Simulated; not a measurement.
# Li2S: optics and band edges, part 2 of 2

Aim: levels on a fine mesh, and what follows from them: optical spectra of independent particles, band edges or the Fermi surface. Runs: cell and atoms relaxed (PAW); reference run (PAW); unstrained (PAW); all lengths changed by -0.5 % (PAW); all lengths changed by +0.5 % (PAW); z strained by -0.5 %, x and y held (PAW); z strained by +0.5 %, x and y held (PAW); equal xy, yz and zx engineering shears of -0.5 % (PAW); equal xy, yz and zx engineering shears of +0.5 % (PAW).

DFT PBEsol. Earlier steps stand in the parts before.

## Step 5: Unstrained, PAW

The COD entry's cell or inner coordinates are ideal or old and differ from later refinements, so a difference from it is no clean test against experiment.

File input.yaml:

```yaml
crystal:
  lattice:
    - [0.0, 2.8273105275, 2.8273105275]
    - [2.8273105275, 0.0, 2.8273105275]
    - [2.8273105275, 2.8273105275, 0.0]
  atoms:
    - { symbol: Li, position: [0.25, 0.25, 0.25] }
    - { symbol: Li, position: [0.75, 0.75, 0.75] }
    - { symbol: S, position: [0.0, 0.0, 0.0] }
kpoints:
  mp_grid: { grid: [6, 6, 6] }
scf:
  occupations: { method: fixed }
  convergence: { dr2_threshold: 1.0e-10 }
hamiltonian:
  xc: pbesol
  pseudopotentials: { kind: paw }
output:
  forces: true
  stress: true
  eigenstates:
    kpoints:
      - [0.0, 0.0, 0.0]
      - [0.0, -0.5, -0.5]
      - [-0.5, 0.0, -0.5]
      - [-0.5, -0.5, 0.0]
      - [-0.5, 0.0, 0.0]
      - [0.0, -0.5, 0.0]
      - [0.0, 0.0, -0.5]
      - [-0.5, -0.5, -0.5]
  eigenvalues: true
```

Command:

```bash
$ dft run input.yaml --threads 2 --pin off --max-ram 6144MiB --backend cpu --events-out ev --progress --plain --runs-dir out
```

What it wrote, cut to the lines that bear on the results:

```text
[...]
Pseudopotentials: kind: paw
Pseudopotential: Li, paw, valence charge 3, recommended cutoff 420 eV (normal), Li.paw
Pseudopotential: S, paw, valence charge 6, recommended cutoff 420 eV (normal), S.paw
Functional definition: PBEsol
[...]
Crystal: 3 atoms, lattice volume = 45.201 Å³
Basis set: ecut = 420 eV, 893 PW (Γ), exchange–correlation on 54×54×54 points (8 copies of the dense FFT grid, shifted against one another)
[...]
  atom   2  Li     0.00000000     0.00000000    -0.00000000
  atom   3  S     -0.00000000     0.00000000    -0.00000000
[...]
--- Stress (GPa, compression-positive) ---
        0.009862       0.000000       0.000000
        0.000000       0.009862      -0.000000
        0.000000       0.000000       0.009862
  P = ⅓ Tr σ = 0.0099 GPa (0.099 kbar)
--- Band table (eV; the first three rows and the last of 16) ---
  k-point 0: bands = ["-41.0293", "-40.9795", "-8.6347", "2.4457", "2.4457", "2.4457", "6.6596", "8.5843", "8.5843", "8.5843"]
[...]
```

Run time: 0.55 s. Hardware: 2 threads of Arm Neoverse V2, shared host; peak memory 0.26 GiB.

Gap on the 6×6×6 mesh: 3.2035 eV.

## Step 6: All lengths changed by -0.5 %, PAW

Changes to input.yaml since step 5:

```diff
@@ -2,5 +2,5 @@
   lattice:
-    - [0.0, 2.8273105275, 2.8273105275]
-    - [2.8273105275, 0.0, 2.8273105275]
-    - [2.8273105275, 2.8273105275, 0.0]
+    - [0.0, 2.81317397486, 2.81317397486]
+    - [2.81317397486, 0.0, 2.81317397486]
+    - [2.81317397486, 2.81317397486, 0.0]
   atoms:
```

Command:

```bash
$ dft run input.yaml --threads 2 --pin off --max-ram 6144MiB --backend cpu --events-out ev --progress --plain --runs-dir out
```

What it wrote, cut to the lines that bear on the results:

```text
[...]
[... 4 set-up lines as earlier in the session ...]
[...]
Crystal: 3 atoms, lattice volume = 44.527 Å³
Basis set: ecut = 420 eV, 893 PW (Γ), exchange–correlation on 54×54×54 points (8 copies of the dense FFT grid, shifted against one another)
[...]
  atom   2  Li    -0.00000000     0.00000000     0.00000000
  atom   3  S     -0.00000000    -0.00000000     0.00000000
[...]
--- Stress (GPa, compression-positive) ---
        0.661925       0.000000      -0.000000
       -0.000000       0.661925       0.000000
       -0.000000      -0.000000       0.661925
  P = ⅓ Tr σ = 0.6619 GPa (6.619 kbar)
--- Band table (eV; the first three rows and the last of 16) ---
  k-point 0: bands = ["-40.8944", "-40.8416", "-8.5670", "2.5548", "2.5548", "2.5548", "6.8462", "8.6974", "8.6974", "8.6974"]
[...]
```

It took 0.56 s on 2 threads of Arm Neoverse V2, shared host; peak memory 0.26 GiB.

Gap on the 6×6×6 mesh: 3.1916 eV.

## Step 7: All lengths changed by +0.5 %, PAW

Changes to input.yaml since step 6:

```diff
@@ -2,5 +2,5 @@
   lattice:
-    - [0.0, 2.81317397486, 2.81317397486]
-    - [2.81317397486, 0.0, 2.81317397486]
-    - [2.81317397486, 2.81317397486, 0.0]
+    - [0.0, 2.84144708014, 2.84144708014]
+    - [2.84144708014, 0.0, 2.84144708014]
+    - [2.84144708014, 2.84144708014, 0.0]
   atoms:
```

Command:

```bash
$ dft run input.yaml --threads 2 --pin off --max-ram 6144MiB --backend cpu --events-out ev --progress --plain --runs-dir out
```

What it wrote, cut to the lines that bear on the results:

```text
[...]
[... 4 set-up lines as earlier in the session ...]
[...]
Crystal: 3 atoms, lattice volume = 45.883 Å³
Basis set: ecut = 420 eV, 893 PW (Γ), exchange–correlation on 54×54×54 points (8 copies of the dense FFT grid, shifted against one another)
[...]
  atom   2  Li     0.00000000     0.00000000    -0.00000000
  atom   3  S     -0.00000000     0.00000000     0.00000000
[...]
--- Stress (GPa, compression-positive) ---
       -0.602363       0.000000      -0.000000
       -0.000000      -0.602363       0.000000
       -0.000000       0.000000      -0.602363
  P = ⅓ Tr σ = -0.6024 GPa (-6.024 kbar)
--- Band table (eV; the first three rows and the last of 16) ---
  k-point 0: bands = ["-41.1627", "-41.1157", "-8.7010", "2.3390", "2.3390", "2.3390", "6.4770", "8.4730", "8.4730", "8.4730"]
[...]
```

It took 0.56 s on 2 threads of Arm Neoverse V2, shared host; peak memory 0.26 GiB.

Gap on the 6×6×6 mesh: 3.2146 eV.

## Step 8: Z strained by -0.5 %, x and y held, PAW

Changes to input.yaml since step 7:

```diff
@@ -2,5 +2,5 @@
   lattice:
-    - [0.0, 2.84144708014, 2.84144708014]
-    - [2.84144708014, 0.0, 2.84144708014]
-    - [2.84144708014, 2.84144708014, 0.0]
+    - [0.0, 2.8273105275, 2.81317397486]
+    - [2.8273105275, 0.0, 2.81317397486]
+    - [2.8273105275, 2.8273105275, 0.0]
   atoms:
```

Command:

```bash
$ dft run input.yaml --threads 2 --pin off --max-ram 6144MiB --backend cpu --events-out ev --progress --plain --runs-dir out
```

What it wrote, cut to the lines that bear on the results:

```text
[...]
[... 4 set-up lines as earlier in the session ...]
[...]
Crystal: 3 atoms, lattice volume = 44.975 Å³
Basis set: ecut = 420 eV, 893 PW (Γ), exchange–correlation on 54×54×54 points (8 copies of the dense FFT grid, shifted against one another)
[...]
  atom   2  Li     0.00000000     0.00000000     0.00000000
  atom   3  S      0.00000000     0.00000000    -0.00000000
[...]
--- Stress (GPa, compression-positive) ---
        0.113060       0.000000       0.000000
        0.000000       0.113060       0.000000
        0.000000       0.000000       0.442499
  P = ⅓ Tr σ = 0.2229 GPa (2.229 kbar)
--- Band table (eV; the first three rows and the last of 30) ---
  k-point 0: bands = ["-40.9846", "-40.9338", "-8.6122", "2.4764", "2.4764", "2.4929", "6.7215", "8.6107", "8.6276", "8.6276"]
[...]
```

It took 0.77 s on 2 threads of Arm Neoverse V2, shared host; peak memory 0.27 GiB.

Gap on the 6×6×6 mesh: 3.1744 eV.

## Step 9: Z strained by +0.5 %, x and y held, PAW

Changes to input.yaml since step 8:

```diff
@@ -2,4 +2,4 @@
   lattice:
-    - [0.0, 2.8273105275, 2.81317397486]
-    - [2.8273105275, 0.0, 2.81317397486]
+    - [0.0, 2.8273105275, 2.84144708014]
+    - [2.8273105275, 0.0, 2.84144708014]
     - [2.8273105275, 2.8273105275, 0.0]
```

Command:

```bash
$ dft run input.yaml --threads 2 --pin off --max-ram 6144MiB --backend cpu --events-out ev --progress --plain --runs-dir out
```

What it wrote, cut to the lines that bear on the results:

```text
[...]
[... 4 set-up lines as earlier in the session ...]
[...]
Crystal: 3 atoms, lattice volume = 45.427 Å³
Basis set: ecut = 420 eV, 893 PW (Γ), exchange–correlation on 54×54×54 points (8 copies of the dense FFT grid, shifted against one another)
[...]
  atom   2  Li    -0.00000000     0.00000000     0.00000000
  atom   3  S     -0.00000000     0.00000000    -0.00000000
[...]
--- Stress (GPa, compression-positive) ---
       -0.089180       0.000000       0.000000
        0.000000      -0.089180       0.000000
        0.000000       0.000000      -0.416755
  P = ⅓ Tr σ = -0.1984 GPa (-1.984 kbar)
--- Band table (eV; the first three rows and the last of 30) ---
  k-point 0: bands = ["-41.0740", "-41.0251", "-8.6569", "2.3989", "2.4155", "2.4155", "6.5984", "8.5415", "8.5415", "8.5584"]
[...]
```

Wall time 0.77 s (2 threads of Arm Neoverse V2, shared host); peak memory 0.28 GiB.

Gap on the 6×6×6 mesh: 3.1947 eV.

## Step 10: Equal xy, yz and zx engineering shears of -0.5 %, PAW

Changes to input.yaml since step 9:

```diff
@@ -2,5 +2,5 @@
   lattice:
-    - [0.0, 2.8273105275, 2.84144708014]
-    - [2.8273105275, 0.0, 2.84144708014]
-    - [2.8273105275, 2.8273105275, 0.0]
+    - [-0.01413655264, 2.82024225118, 2.82024225118]
+    - [2.82024225118, -0.01413655264, 2.82024225118]
+    - [2.82024225118, 2.82024225118, -0.01413655264]
   atoms:
@@ -30,2 +30,4 @@
       - [-0.5, -0.5, -0.5]
-  eigenvalues: true
+relax:
+  f_tol: 0.002
+  max_steps: 30
```

Command:

```bash
$ dft run input.yaml --threads 2 --pin off --max-ram 6144MiB --backend cpu --events-out ev --progress --plain --runs-dir out
```

What it wrote, cut to the lines that bear on the results:

```text
[...]
[... 4 set-up lines as earlier in the session ...]
[...]
Crystal: 3 atoms, lattice volume = 45.200 Å³
Basis set: ecut = 420 eV, 893 PW (Γ), exchange–correlation on 54×54×54 points (8 copies of the dense FFT grid, shifted against one another)
[...]
--- Relaxed structure (2 steps of the walk, 2 accepted, 0 SCFs on fresh bases) ---
  F+E_penalty+E_count = -1294.96072382 eV   max|allowed force component| = 1.954e-3 eV/Å
  atoms:
    - { symbol: Li, position: [0.2502348098604243, 0.2502348098604243, 0.2502348098604243] }
    - { symbol: Li, position: [0.7497651901395757, 0.7497651901395757, 0.7497651901395757] }
    - { symbol: S, position: [-4.2479934462965224e-36, 2.8300196361452802e-36, 9.425494808274666e-37] }
```

It took 1.2 s on 2 threads of Arm Neoverse V2, shared host; peak memory 0.29 GiB.

Gap on the 6×6×6 mesh: 3.1856 eV.

## Step 11: Equal xy, yz and zx engineering shears of +0.5 %, PAW

Changes to input.yaml since step 10:

```diff
@@ -2,5 +2,5 @@
   lattice:
-    - [-0.01413655264, 2.82024225118, 2.82024225118]
-    - [2.82024225118, -0.01413655264, 2.82024225118]
-    - [2.82024225118, 2.82024225118, -0.01413655264]
+    - [0.01413655264, 2.83437880382, 2.83437880382]
+    - [2.83437880382, 0.01413655264, 2.83437880382]
+    - [2.83437880382, 2.83437880382, 0.01413655264]
   atoms:
```

Command:

```bash
$ dft run input.yaml --threads 2 --pin off --max-ram 6144MiB --backend cpu --events-out ev --progress --plain --runs-dir out
```

What it wrote, cut to the lines that bear on the results:

```text
[...]
[... 4 set-up lines as earlier in the session ...]
[...]
Crystal: 3 atoms, lattice volume = 45.200 Å³
Basis set: ecut = 420 eV, 893 PW (Γ), exchange–correlation on 54×54×54 points (8 copies of the dense FFT grid, shifted against one another)
[...]
--- Relaxed structure (2 steps of the walk, 2 accepted, 0 SCFs on fresh bases) ---
  F+E_penalty+E_count = -1294.96072564 eV   max|allowed force component| = 1.676e-3 eV/Å
  atoms:
    - { symbol: Li, position: [0.24978030517218952, 0.24978030517218952, 0.24978030517218952] }
    - { symbol: Li, position: [0.7502196948278107, 0.7502196948278107, 0.7502196948278107] }
    - { symbol: S, position: [5.1194356885118136e-20, -6.375386910851105e-23, -2.5692809246221837e-20] }
```

It took 1.2 s on 2 threads of Arm Neoverse V2, shared host; peak memory 0.29 GiB.

Gap on the 6×6×6 mesh: 3.1943 eV.

## Step 12: Side by side

| run | mesh | gap (eV) | direct gap (eV) | ε∞ (xx) |
| --- | --- | --- | --- | --- |
| reference run, PAW | 10×10×10 | 3.204 | 4.214 | 4.43 |

Deformation potentials: slopes of each set's centre against the top valence set, and in brackets the rate at which a degenerate set splits.

```csv
point,side,bands,level (eV),d/d ln V (eV),d/d εzz (eV),d/d shear (eV)
Γ,valence,3,0.00,0.00,0.00 (3.31),0.00 (5.35)
Γ,conduction,1,4.21,-5.12,-5.12,-0.01
X,valence,2,-1.49,2.07,0.40 (0.20),0.00 (7.46)
X,conduction,1,3.20,0.76,-0.65,0.00
X,valence,2,-1.49,2.07,5.43,0.00 (7.46)
X,conduction,1,3.20,0.76,3.60,0.00
L,valence,2,-0.53,0.76,0.76 (5.48),-1.44 (1.78)
L,conduction,1,6.09,-4.70,-4.69,-0.89
L,valence,2,-0.53,0.76,0.76 (5.48),4.33
L,conduction,1,6.09,-4.70,-4.69,2.62
```

## Step 13: Summary of results

The summary covers parts 1 to 2.

```
                                    quantity             value
                                   gap (PAW)           3.20 eV
                            least direct gap           4.21 eV
                             ε∞ (xx, yy, zz)  4.43, 4.43, 4.43
           strongest local maximum of Im εxx            7.0 eV
           peak of the loss function along x           18.7 eV
volume deformation potential of the gap to X           0.76 eV
```

In words: The gap is 3.20 eV, indirect; absorption without phonons starts at 4.21 eV. It is a Kohn-Sham gap, and the spectra are not shifted. The spectra hold no excitons and no local fields. The gap to X widens as the cell expands, by 8 meV for each per cent of volume. Cautions: frozen-core PAW files fitted under PBE, their cores solved anew for the functional of the run; semilocal gaps are low, and what follows the gap (onsets, screening, light masses) shifts with it.
